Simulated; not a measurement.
# GaIr: element swaps in one structure

The structure type of GaIr is kept and its elements are changed: Ga → Al; Ir → Co. Wanted are volume, gap and formation energy of each.

Program: an electronic-structure code. Level of theory: DFT PBE, scalar-relativistic, plane waves, PAW. These are calculated values, not measurements.

2 further runs of the same task are left out: 2 set aside as unsound or not needed.

## 1. The structure to begin with

Symmetry: Pm-3m, No. 221, cubic system. The conventional cell has a = 3.056 Å, b = 3.056 Å, c = 3.056 Å, α = 90.00°, β = 90.00°, γ = 90.00°. Around Ga (site symmetry m-3m) lie 8 Ir at 2.65 Å. Around Ir (site symmetry m-3m) lie 8 Ga at 2.65 Å.

Coordinates:

```xyz
2
Lattice="3.0564 0.0000 0.0000 0.0000 3.0564 0.0000 0.0000 0.0000 3.0564" Properties=species:S:1:pos:R:3 pbc="T T T"
Ga    0.0000    0.0000    0.0000
Ir    1.5282    1.5282    1.5282
```

It is the result of an earlier relaxation at this level (volume 14.28 Å³/atom; gap on the mesh: none (metal)).

## 2. Swap Ga → Al

The start of AlIr: fractional positions of relaxed GaIr, cell scaled by 0.997, a guess from tabulated radii.

## 3. Quick check of gap, pressure and forces (AlIr)

Input file input.yaml:

```yaml
crystal:
  lattice:
    - [3.0485970944, 0.0, 0.0]
    - [0.0, 3.0485970944, 0.0]
    - [0.0, 0.0, 3.0485970944]
  atoms:
    - { symbol: Al, position: [0.0, 0.0, 0.0] }
    - { symbol: Ir, position: [0.5, 0.5, 0.5] }
basis:
  ecutwfc: 420
kpoints:
  mp_grid: { grid: [6, 6, 6] }
hamiltonian:
  xc: pbe
scf:
  occupations: { method: gaussian, width: 0.1 }
output:
  forces: true
  stress: true
  eigenvalues: true
```

Output (excerpt; [...] marks lines left out):

```text
Warning: RAYON_NUM_THREADS=1 ignored (pool sized by the plan → 1); use --threads N
[...]
Pseudopotentials: kind: paw
Pseudopotential: Al, paw, valence charge 3, recommended cutoff 420 eV (normal), Al.paw
Pseudopotential: Ir, paw, valence charge 17, recommended cutoff 420 eV (normal), Ir.paw
Functional definition: PBE
[...]
Crystal: 2 atoms, lattice volume = 28.333 Å³
Basis set: ecut = 420 eV, 515 PW (Γ), exchange–correlation on 48×48×48 points (8 copies of the dense FFT grid, shifted against one another)
Bands: 14, of which v1, the nominal top of the filled ones, is band 10 counted from 1 (9 counted from 0)
Symmetry: 48 space group operations
Space group: Pm-3m (ITA 221), of the structure as read, at distance tolerance 3.0e-5 Å
[...]
SCF converged after 6 iterations
Free energy (F): -12474.602498 eV
[...]
E sigma→0 (E₀):  -12474.599064 eV
Entropy (-TS):   -0.006868 eV (-3.434 meV/atom)
Fermi energy:    17.884863 eV
[...]
--- Forces (eV/Å), atoms counted from 1 ---
  atom   1  Al    -0.00000000     0.00000000    -0.00000000
  atom   2  Ir     0.00000000     0.00000000     0.00000000
[...]
--- Stress (GPa, compression-positive) ---
       -6.053591      -0.000000       0.000000
       -0.000000      -6.053591      -0.000000
        0.000000      -0.000000      -6.053591
  P = ⅓ Tr σ = -6.0536 GPa (-60.536 kbar)
--- Band table (eV; the first three rows and the last of 20) ---
  k-point 0: bands = ["-74.7185", "-31.5875", "-31.5875", "-31.5875", "5.9919", "12.3838", "12.3838", "16.1063", "16.1063", "16.1063", "21.8785", "21.8785", "21.8785", "27.3923"]
[...]
```

Wall time 0.75 s (1 thread of an Arm CPU, shared host); peak memory 0.26 GiB.

Read-out: pressure -6.1 GPa, largest force 0.00 eV/Å, gap on this mesh none (metal). The gap decides the next run's mesh: 14×14×14 points.

## 4. Full relaxation (AlIr)

input.yaml, as its differences from that of step 3:

```diff
@@ -11,3 +11,3 @@
 kpoints:
-  mp_grid: { grid: [6, 6, 6] }
+  mp_grid: { grid: [14, 14, 14] }
 hamiltonian:
@@ -20 +20,6 @@
   eigenvalues: true
+relax:
+  adjacent_minimum: "off"
+  f_tol: 0.01
+  max_steps: 60
+  cell: { stress_tol: 0.1 }
```

Output:

```text
Warning: RAYON_NUM_THREADS=1 ignored (pool sized by the plan → 1); use --threads N
Engine: dft, aarch64-unknown-linux-gnu
Pseudopotentials: kind: paw
Pseudopotential: Al, paw, valence charge 3, recommended cutoff 420 eV (normal), Al.paw
Pseudopotential: Ir, paw, valence charge 17, recommended cutoff 420 eV (normal), Ir.paw
Functional definition: PBE
  parameter kappa = 0.804
  parameter beta = 0.06672455060314922
  exchange = pbe_x(kappa = kappa, mu = beta*pi^2/3)
  correlation = pbe_c(beta = beta)
Crystal: 2 atoms, lattice volume = 28.333 Å³
Basis set: ecut = 420 eV, 515 PW (Γ), exchange–correlation on 48×48×48 points (8 copies of the dense FFT grid, shifted against one another)
Bands: 14, of which v1, the nominal top of the filled ones, is band 10 counted from 1 (9 counted from 0)
Symmetry: 48 space group operations
Space group: Pm-3m (ITA 221), of the structure as read, at distance tolerance 3.0e-5 Å
k-points: 120 of 2744
Non-local potential: Al, projectors of the file, l = 0: 2, l = 1: 2, l = 2: 1
Non-local potential: Ir, projectors of the file, l = 0: 3, l = 1: 2, l = 2: 2, l = 3: 1
PAW form: soft (Blöchl's): semilocal exchange-correlation on the pseudo side does not see the compensation charge
PAW one-centre angular grid: Al, 110 points (default); XC on 64 Gauss nodes
PAW one-centre angular grid: Ir, 590 points (default); XC on 64 Gauss nodes
Initial density: superposition of atomic densities (neutral atoms: chi_scale 0, normalization atom), corrected by the library's trained network
Initial wavefunctions: pseudopotential atomic-orbital guess
Functional: x = pbe(κ = 0.804, μ = 0.2195149727645171), c = pbe(β = 0.06672455060314922)
SCF iter   1: F=—  HF=-12474.645928 eV  |F-HF|=—  |Δ(HF+E_count)|=         —  Δρ=2.19e-3  dr2=5.36e-4  ethr=1.77e-3  ⟨swp⟩=4.2  Hψ=7859  notcnv=0
preconditioner: auto → none  [metal: Δε(μ)=0.036 eV  Ē_g=9.179 eV  σ=0.100 eV  W_gap=0.20  n_scr=6 (ndim 8)  ℏωp=24.2 eV  f_vac=0.000  D(μ)=0.46/eV (n_scr^D=0)  sad-step TF]
SCF iter   2: F=—  HF=-12474.646572 eV  |F-HF|=—  |Δ(HF+E_count)|=   6.44e-4  Δρ=1.31e-3  dr2=2.33e-4  ethr=2.68e-6  ⟨swp⟩=2.1  Hψ=3352  notcnv=0
SCF iter   3: F=—  HF=-12474.646672 eV  |F-HF|=—  |Δ(HF+E_count)|=   9.98e-5  Δρ=2.02e-4  dr2=6.98e-6  ethr=1.17e-6  ⟨swp⟩=2.5  Hψ=2277  notcnv=0
SCF iter   4: F=—  HF=-12474.646644 eV  |F-HF|=—  |Δ(HF+E_count)|=   2.85e-5  Δρ=3.17e-5  dr2=1.29e-7  ethr=3.49e-8  ⟨swp⟩=2.2  Hψ=2211  notcnv=0
iter 5 did not close the SCF: its close was put off for the readings that it lacked (scf_convergence_deferred on its scf_iter line)
SCF iter   5: F=-12474.646644 eV  HF=-12474.646644 eV  |F-HF|=3.59e-9  |Δ(HF+E_count)|=   5.05e-8  Δρ=8.29e-6  dr2=7.07e-9  ethr=6.46e-10  ⟨swp⟩=2.0  Hψ=2851  notcnv=0
SCF iter   6: F=-12474.646644 eV  HF=-12474.646644 eV  |F-HF|=3.27e-10  |Δ(HF+E_count)|=   2.18e-9  Δρ=1.96e-6  dr2=6.26e-10  ethr=3.54e-11  ⟨swp⟩=1.6  Hψ=5045  notcnv=0
SCF 1 converged in 6 iterations: F = -12474.646644 eV  dr2 = 6.26e-10
relax step   1: F+E_penalty+E_count = -12474.64664362 eV  Δ(F+E_penalty+E_count) = +0.000e0 eV  max|allowed force component| = 9.253e-30 eV/Å  Δτ_max = 0.0000 Å  P = -6.946 GPa  Ω = 28.333 Å³  (6 SCF iters, dr2 threshold 1.00e-7 eV, accepted)
Crystal: 2 atoms, lattice volume = 26.869 Å³
Initial density: handed on by an earlier stage of this run
Initial wavefunctions: those handed on with the density
iter 1 solved again at ethr=2.00e-5 eV; its pass at ethr=3.10e-3 eV (dr2=4.00e-3 eV) is discarded
SCF iter   1: F=—  HF=-12474.660735 eV  |F-HF|=—  |Δ(HF+E_count)|=         —  Δρ=3.86e-3  dr2=4.06e-3  ethr=2.00e-5  ⟨swp⟩=1.0  Hψ=10270  notcnv=0
preconditioner: auto → none  [metal: Δε(μ)=0.041 eV  Ē_g=9.637 eV  σ=0.100 eV  W_gap=0.23  n_scr=6 (ndim 8)  ℏωp=24.8 eV  f_vac=0.000  D(μ)=0.40/eV (n_scr^D=0)]
SCF iter   2: F=—  HF=-12474.659399 eV  |F-HF|=—  |Δ(HF+E_count)|=   1.34e-3  Δρ=1.35e-3  dr2=3.37e-4  ethr=2.00e-5  ⟨swp⟩=2.2  Hψ=2295  notcnv=0
SCF iter   3: F=—  HF=-12474.659201 eV  |F-HF|=—  |Δ(HF+E_count)|=   1.98e-4  Δρ=2.20e-4  dr2=7.48e-6  ethr=1.69e-6  ⟨swp⟩=2.3  Hψ=2237  notcnv=0
SCF iter   4: F=—  HF=-12474.659178 eV  |F-HF|=—  |Δ(HF+E_count)|=   2.28e-5  Δρ=1.83e-5  dr2=3.26e-8  ethr=3.74e-8  ⟨swp⟩=2.4  Hψ=2335  notcnv=0
iter 5 did not close the SCF: its close was put off for the readings that it lacked (scf_convergence_deferred on its scf_iter line)
SCF iter   5: F=-12474.659178 eV  HF=-12474.659178 eV  |F-HF|=4.97e-10  |Δ(HF+E_count)|=   2.13e-8  Δρ=1.84e-6  dr2=7.26e-10  ethr=1.63e-10  ⟨swp⟩=2.4  Hψ=2665  notcnv=0
SCF iter   6: F=-12474.659178 eV  HF=-12474.659178 eV  |F-HF|=1.82e-12  |Δ(HF+E_count)|=  7.82e-11  Δρ=1.12e-7  dr2=1.59e-12  ethr=3.63e-12  ⟨swp⟩=1.1  Hψ=5040  notcnv=0
SCF 2 converged in 6 iterations: F = -12474.659178 eV  dr2 = 1.59e-12
relax step   2: F+E_penalty+E_count = -12474.65917819 eV  Δ(F+E_penalty+E_count) = -1.253e-2 eV  max|allowed force component| = 6.952e-30 eV/Å  Δτ_max = 0.0000 Å  P = +4.931 GPa  Ω = 26.869 Å³  energy of the carried Pulay correction = +6.289e-4 eV  (6 SCF iters, dr2 threshold 2.00e-7 eV, accepted)
Crystal: 2 atoms, lattice volume = 27.458 Å³
iter 1 solved again at ethr=3.01e-6 eV; its pass at ethr=3.10e-3 eV (dr2=6.02e-4 eV) is discarded
SCF iter   1: F=—  HF=-12474.667572 eV  |F-HF|=—  |Δ(HF+E_count)|=         —  Δρ=1.57e-3  dr2=6.98e-4  ethr=3.01e-6  ⟨swp⟩=1.3  Hψ=10399  notcnv=0
preconditioner: auto → none  [metal: Δε(μ)=0.040 eV  Ē_g=9.458 eV  σ=0.100 eV  W_gap=0.22  n_scr=6 (ndim 8)  ℏωp=24.5 eV  f_vac=0.000  D(μ)=0.41/eV (n_scr^D=0)]
SCF iter   2: F=—  HF=-12474.667345 eV  |F-HF|=—  |Δ(HF+E_count)|=   2.27e-4  Δρ=5.55e-4  dr2=5.91e-5  ethr=3.01e-6  ⟨swp⟩=2.4  Hψ=2293  notcnv=0
SCF iter   3: F=—  HF=-12474.667287 eV  |F-HF|=—  |Δ(HF+E_count)|=   5.80e-5  Δρ=9.11e-5  dr2=1.35e-6  ethr=2.96e-7  ⟨swp⟩=2.2  Hψ=2256  notcnv=0
iter 4 did not close the SCF: its close was put off for the readings that it lacked (scf_convergence_deferred on its scf_iter line)
SCF iter   4: F=-12474.667287 eV  HF=-12474.667287 eV  |F-HF|=2.40e-9  |Δ(HF+E_count)|=   6.42e-7  Δρ=7.47e-6  dr2=4.29e-9  ethr=6.76e-9  ⟨swp⟩=2.4  Hψ=2343  notcnv=0
iter 5 did not close the SCF: its close was put off for the readings that it lacked (scf_convergence_deferred on its scf_iter line)
SCF iter   5: F=-12474.667287 eV  HF=-12474.667287 eV  |F-HF|=4.37e-11  |Δ(HF+E_count)|=   4.15e-9  Δρ=6.41e-7  dr2=9.39e-11  ethr=2.14e-11  ⟨swp⟩=2.5  Hψ=2684  notcnv=0
SCF iter   6: F=-12474.667287 eV  HF=-12474.667287 eV  |F-HF|=0.00e0  |Δ(HF+E_count)|=    0.00e0  Δρ=4.77e-8  dr2=5.02e-13  ethr=1.00e-12  ⟨swp⟩=1.0  Hψ=4169  notcnv=0
SCF 3 converged in 6 iterations: F = -12474.667287 eV  dr2 = 5.02e-13
relax step   3: F+E_penalty+E_count = -12474.66728660 eV  Δ(F+E_penalty+E_count) = -8.108e-3 eV  max|allowed force component| = 3.632e-30 eV/Å  Δτ_max = 0.0000 Å  P = -0.278 GPa  Ω = 27.458 Å³  energy of the carried Pulay correction = +3.719e-4 eV  (6 SCF iters, dr2 threshold 2.00e-7 eV, accepted)
Crystal: 2 atoms, lattice volume = 27.425 Å³
iter 1 solved again at ethr=1.00e-8 eV; its pass at ethr=3.10e-3 eV (dr2=2.00e-6 eV) is discarded
SCF iter   1: F=—  HF=-12474.667351 eV  |F-HF|=—  |Δ(HF+E_count)|=         —  Δρ=8.81e-5  dr2=2.22e-6  ethr=1.00e-8  ⟨swp⟩=2.0  Hψ=9802  notcnv=0
preconditioner: auto → none  [metal: Δε(μ)=0.040 eV  Ē_g=9.463 eV  σ=0.100 eV  W_gap=0.22  n_scr=6 (ndim 8)  ℏωp=24.6 eV  f_vac=0.000  D(μ)=0.41/eV (n_scr^D=0)]
iter 2 did not close the SCF: its close was put off for the readings that it lacked (scf_convergence_deferred on its scf_iter line)
SCF iter   2: F=-12474.667330 eV  HF=-12474.667330 eV  |F-HF|=1.76e-7  |Δ(HF+E_count)|=   2.10e-5  Δρ=3.04e-5  dr2=1.71e-7  ethr=1.00e-8  ⟨swp⟩=2.6  Hψ=2371  notcnv=0
iter 3 did not close the SCF: its close was put off for the readings that it lacked (scf_convergence_deferred on its scf_iter line)
SCF iter   3: F=-12474.667330 eV  HF=-12474.667330 eV  |F-HF|=4.18e-9  |Δ(HF+E_count)|=   9.96e-8  Δρ=5.42e-6  dr2=4.82e-9  ethr=8.55e-10  ⟨swp⟩=2.2  Hψ=2243  notcnv=0
iter 4 did not close the SCF: its close was put off for the readings that it lacked (scf_convergence_deferred on its scf_iter line)
SCF iter   4: F=-12474.667330 eV  HF=-12474.667330 eV  |F-HF|=5.46e-12  |Δ(HF+E_count)|=   2.46e-9  Δρ=4.11e-7  dr2=1.23e-11  ethr=2.41e-11  ⟨swp⟩=2.4  Hψ=2342  notcnv=0
iter 5 did not close the SCF: its close was put off for the readings that it lacked (scf_convergence_deferred on its scf_iter line)
SCF iter   5: F=-12474.667330 eV  HF=-12474.667330 eV  |F-HF|=3.64e-12  |Δ(HF+E_count)|=  1.27e-11  Δρ=4.03e-8  dr2=3.11e-13  ethr=1.00e-12  ⟨swp⟩=1.0  Hψ=1684  notcnv=0
SCF iter   6: F=-12474.667330 eV  HF=-12474.667330 eV  |F-HF|=3.64e-12  |Δ(HF+E_count)|=  3.64e-12  Δρ=2.24e-9  dr2=1.11e-15  ethr=1.00e-12  ⟨swp⟩=1.0  Hψ=3840  notcnv=0
SCF 4 converged in 6 iterations: F = -12474.667330 eV  dr2 = 1.11e-15
relax step   4: F+E_penalty+E_count = -12474.66732979 eV  Δ(F+E_penalty+E_count) = -4.320e-5 eV  max|allowed force component| = 1.315e-29 eV/Å  Δτ_max = 0.0000 Å  P = -0.001 GPa  Ω = 27.425 Å³  energy of the carried Pulay correction = +3.861e-4 eV  (6 SCF iters, dr2 threshold 1.93e-7 eV, accepted)
Initial wavefunctions: pseudopotential atomic-orbital guess (no wavefunctions were taken with the density)
iter 1 solved again at ethr=3.01e-9 eV; its pass at ethr=3.10e-3 eV (dr2=6.03e-7 eV) is discarded
SCF iter   1: F=—  HF=-12474.666961 eV  |F-HF|=—  |Δ(HF+E_count)|=         —  Δρ=7.98e-5  dr2=2.76e-7  ethr=3.01e-9  ⟨swp⟩=3.7  Hψ=13588  notcnv=0
preconditioner: auto → none  [metal: Δε(μ)=0.040 eV  Ē_g=9.464 eV  σ=0.100 eV  W_gap=0.22  n_scr=6 (ndim 8)  ℏωp=24.6 eV  f_vac=0.000  D(μ)=0.41/eV (n_scr^D=0)]
SCF iter   2: F=—  HF=-12474.666941 eV  |F-HF|=—  |Δ(HF+E_count)|=   2.04e-5  Δρ=3.73e-5  dr2=5.20e-8  ethr=1.38e-9  ⟨swp⟩=2.1  Hψ=2881  notcnv=0
SCF iter   3: F=—  HF=-12474.666941 eV  |F-HF|=—  |Δ(HF+E_count)|=   2.89e-8  Δρ=3.54e-6  dr2=6.21e-10  ethr=2.60e-10  ⟨swp⟩=3.0  Hψ=2881  notcnv=0
iter 4 did not close the SCF: its close was put off for the readings that it lacked (scf_convergence_deferred on its scf_iter line)
SCF iter   4: F=-12474.666941 eV  HF=-12474.666941 eV  |F-HF|=3.64e-11  |Δ(HF+E_count)|=  8.35e-10  Δρ=7.05e-7  dr2=3.36e-11  ethr=3.11e-12  ⟨swp⟩=2.9  Hψ=2881  notcnv=0
iter 5 did not close the SCF: its close was put off for the readings that it lacked (scf_convergence_deferred on its scf_iter line)
SCF iter   5: F=-12474.666941 eV  HF=-12474.666941 eV  |F-HF|=1.82e-12  |Δ(HF+E_count)|=  3.82e-11  Δρ=2.65e-8  dr2=1.86e-13  ethr=1.00e-12  ⟨swp⟩=1.0  Hψ=1680  notcnv=0
SCF iter   6: F=-12474.666941 eV  HF=-12474.666941 eV  |F-HF|=3.64e-12  |Δ(HF+E_count)|=  1.82e-12  Δρ=6.09e-9  dr2=9.32e-15  ethr=1.00e-12  ⟨swp⟩=2.1  Hψ=4511  notcnv=0
SCF 5 converged in 6 iterations: F = -12474.666941 eV  dr2 = 9.32e-15
relax step   5: F+E_penalty+E_count = -12474.66694061 eV  Δ(F+E_penalty+E_count) = +3.892e-4 eV  max|allowed force component| = 2.945e-29 eV/Å  Δτ_max = 0.0000 Å  P = -0.000 GPa  Ω = 27.425 Å³  stress off target by 4.22e-4 GPa  SCF on the basis re-selected at this cell (its energy is not comparable with the rows above)  (6 SCF iters)
basis re-selected at this cell: Δ(F+E_penalty+E_count) = +3.892e-4 eV, ΔP = +0.001 GPa vs the last step (what re-selecting the basis moved, of the pressure what is left beyond the Pulay correction that the steps carried, after the strain that the cell walked since its last selection, with what the two solves' SCF thresholds leave and, on support functions, any second-order correction that the steps lacked; it is no measure of the basis error at this ecutwfc). This SCF's stress stands 4.22e-4 GPa from its target on what of the cell is left free (relax.cell.stress_tol is 1.00e-1 GPa) and its largest allowed force component is 2.95e-29 eV/Å (relax.f_tol is 1.00e-2 eV/Å): within both
SCF converged after 6 iterations
Free energy (F): -12474.666941 eV
Harris-Foulkes:  -12474.666941 eV  (|F-HF|=3.64e-12)
Internal energy: -12474.664907 eV  (E = F + TS)
E sigma→0 (E₀):  -12474.665924 eV
Entropy (-TS):   -0.002034 eV (-1.017 meV/atom)
Fermi energy:    18.537955 eV
--- Per-component energies (eV) ---
  E_band       = -168.259721
  E_kinetic    = 651.304969
  E_local      = -1652.758245  (includes V_loc(G=0)·N_el)
  E_nonlocal   = 82.245584
  E_hartree    = 659.498870
  E_xc         = -309.881405
  E_vxc        = -331.932459  (∫ρ·V_xc dr)
  E_paw        = -9691.144294  (= ΣΔE_a)
  E_vpaw       = -236.117366  (= ΣTr[D̂ρ^β])
  E_aug_tail   = 0.000061  (compensation charges beyond the density's cutoff)
  E_ewald      = -2213.930446
  E_smearing   = -0.002034  (= −TS)
  E_closure    = 0.000000  (closes the sum)
  Σ components = -12474.666941   (vs F -12474.666941, Δ=0.00e0)
--- Forces (eV/Å), atoms counted from 1 ---
  atom   1  Al     0.00000000    -0.00000000     0.00000000
  atom   2  Ir    -0.00000000    -0.00000000    -0.00000000
  max |Σ_I F_I| component: 5.89e-29 eV/Å
--- Stress (GPa, compression-positive) ---
       -0.000422       0.000000      -0.000000
       -0.000000      -0.000422      -0.000000
       -0.000000      -0.000000      -0.000422
  P = ⅓ Tr σ = -0.0004 GPa (-0.004 kbar)
--- Band table (eV; the first three rows and the last of 120) ---
  k-point 0: bands = ["-74.1342", "-31.0001", "-31.0001", "-31.0001", "6.4204", "12.8313", "12.8313", "16.7403", "16.7403", "16.7403", "22.6794", "22.6794", "22.6794", "28.2437"]
  k-point 1: bands = ["-74.1340", "-31.0073", "-30.9995", "-30.9995", "6.5220", "12.8644", "12.8710", "16.6087", "16.6087", "16.7532", "22.1662", "22.8864", "22.8864", "27.9783"]
  k-point 2: bands = ["-74.1333", "-31.0276", "-30.9979", "-30.9979", "6.8218", "12.9595", "12.9624", "16.2751", "16.2751", "16.7898", "21.0795", "23.4453", "23.4453", "27.3076"]
  k-point 119: bands = ["-74.1195", "-31.1148", "-31.1148", "-31.1148", "11.9017", "11.9017", "11.9017", "18.3499", "18.3499", "19.4101", "20.5082", "20.5082", "20.5082", "24.8584"]
--- Relaxed structure (4 steps of the walk, 4 accepted, 1 SCFs on fresh bases) ---
  F+E_penalty+E_count = -12474.66694061 eV   max|allowed force component| = 2.945e-29 eV/Å   (the final SCF, on the basis selected at the relaxed cell)
  cell:  # Å, volume = 27.4253 Å³
    - [3.015669658304166, 3.490748024201865e-34, 9.027796614315168e-34]
    - [4.774701320460022e-34, 3.015669658304166, 0.0]
    - [1.1595703206831482e-33, 0.0, 3.015669658304166]
  atoms:
    - { symbol: Al, position: [8.423240306937669e-35, 7.567754963263714e-36, 7.896787787754066e-36] }
    - { symbol: Ir, position: [0.49999999999999994, 0.49999999999999994, 0.49999999999999994] }
```

Wall time 15 s (1 thread of an Arm CPU, shared host); peak memory 0.34 GiB.

Step by step:

```
step  E - E(step 1) (eV/cell)  largest force component (eV/Å)  pressure (GPa)  volume (Å³)
   1                   0.0000                          0.0000           -6.95        28.33
   2                  -0.0125                          0.0000            4.93        26.87
   3                  -0.0206                          0.0000           -0.28        27.46
   4                  -0.0207                          0.0000            0.00        27.43
   5                  -0.0203                          0.0000            0.00        27.43
```

Step 1 is the start. Step 5 repeats the geometry before it on a plane-wave basis chosen anew for that cell, so its energy need not be comparable with the rows above.

|  | before | after | change |
| --- | --- | --- | --- |
| a (Å) | 3.049 | 3.016 | -1.1 % |
| b (Å) | 3.049 | 3.016 | -1.1 % |
| c (Å) | 3.049 | 3.016 | -1.1 % |
| volume (Å³/atom) | 14.17 | 13.71 | -3.2 % |
| shortest distance (Å) | 2.640 | 2.612 | -1.1 % |
| space group (0.01 Å) | Pm-3m | Pm-3m | same |

The run keeps the 48 symmetry operations of the start, so it could not have lowered the symmetry.

## 5. Swap Ir → Co

The start of GaCo: fractional positions of relaxed GaIr, cell scaled by 0.961, a guess from tabulated radii. Atoms that may carry a moment start with parallel spins.

## 6. Probe: one point at the start (GaCo)

Input file input.yaml:

```yaml
crystal:
  lattice:
    - [2.9386601751, 0.0, 0.0]
    - [0.0, 2.9386601751, 0.0]
    - [0.0, 0.0, 2.9386601751]
  atoms:
    - { symbol: Ga, position: [0.0, 0.0, 0.0] }
    - { symbol: Co, position: [0.5, 0.5, 0.5], spin: 3.0 }
basis:
  ecutwfc: 420
kpoints:
  mp_grid: { grid: [6, 6, 6] }
hamiltonian:
  xc: pbe
scf:
  occupations: { method: gaussian, width: 0.1 }
  lower_state_search: "off"
output:
  forces: true
  stress: true
  eigenvalues: true
  populations: true
magnetization:
  spin_polarized: true
```

Output (excerpt; [...] marks lines left out):

```text
Warning: RAYON_NUM_THREADS=1 ignored (pool sized by the plan → 1); use --threads N
[...]
Pseudopotentials: kind: paw
Pseudopotential: Ga, paw, valence charge 13, recommended cutoff 420 eV (normal), Ga.paw
Pseudopotential: Co, paw, valence charge 17, recommended cutoff 420 eV (normal), Co.paw
Functional definition: PBE
[...]
Crystal: 2 atoms, lattice volume = 25.377 Å³
[...]
  atom   2  Co     0.00000000     0.00000000     0.00000000
[...]
--- Stress (GPa, compression-positive) ---
       -8.859942       0.000000       0.000000
        0.000000      -8.859942       0.000000
        0.000000       0.000000      -8.859942
  P = ⅓ Tr σ = -8.8599 GPa (-88.599 kbar)
--- Band table (eV; the first three rows and the last of 40) ---
[... band rows left out ...]
[...]
--- Löwdin populations: 2 sites ---
  site symbol       q [e]    m [muB]
     0     Ga     13.4090    -0.0377
     1     Co     16.4642     0.2990
  spilling = 0.004229 (of n_electrons = 30.000000)
```

Wall time 2.7 s (1 thread of an Arm CPU, shared host); peak memory 0.28 GiB.

Per atom:

```csv
atom,moment in the atom's sphere (μB),Löwdin electrons
Ga1,-0.02,13.41
Co2,0.30,16.46
```

From the probe: pressure -8.9 GPa, largest force 0.00 eV/Å, gap on this mesh none (metal). Stress or forces are large, so a loose relaxation on a coarse mesh comes first.

(Part 1 of 3 ends here.)
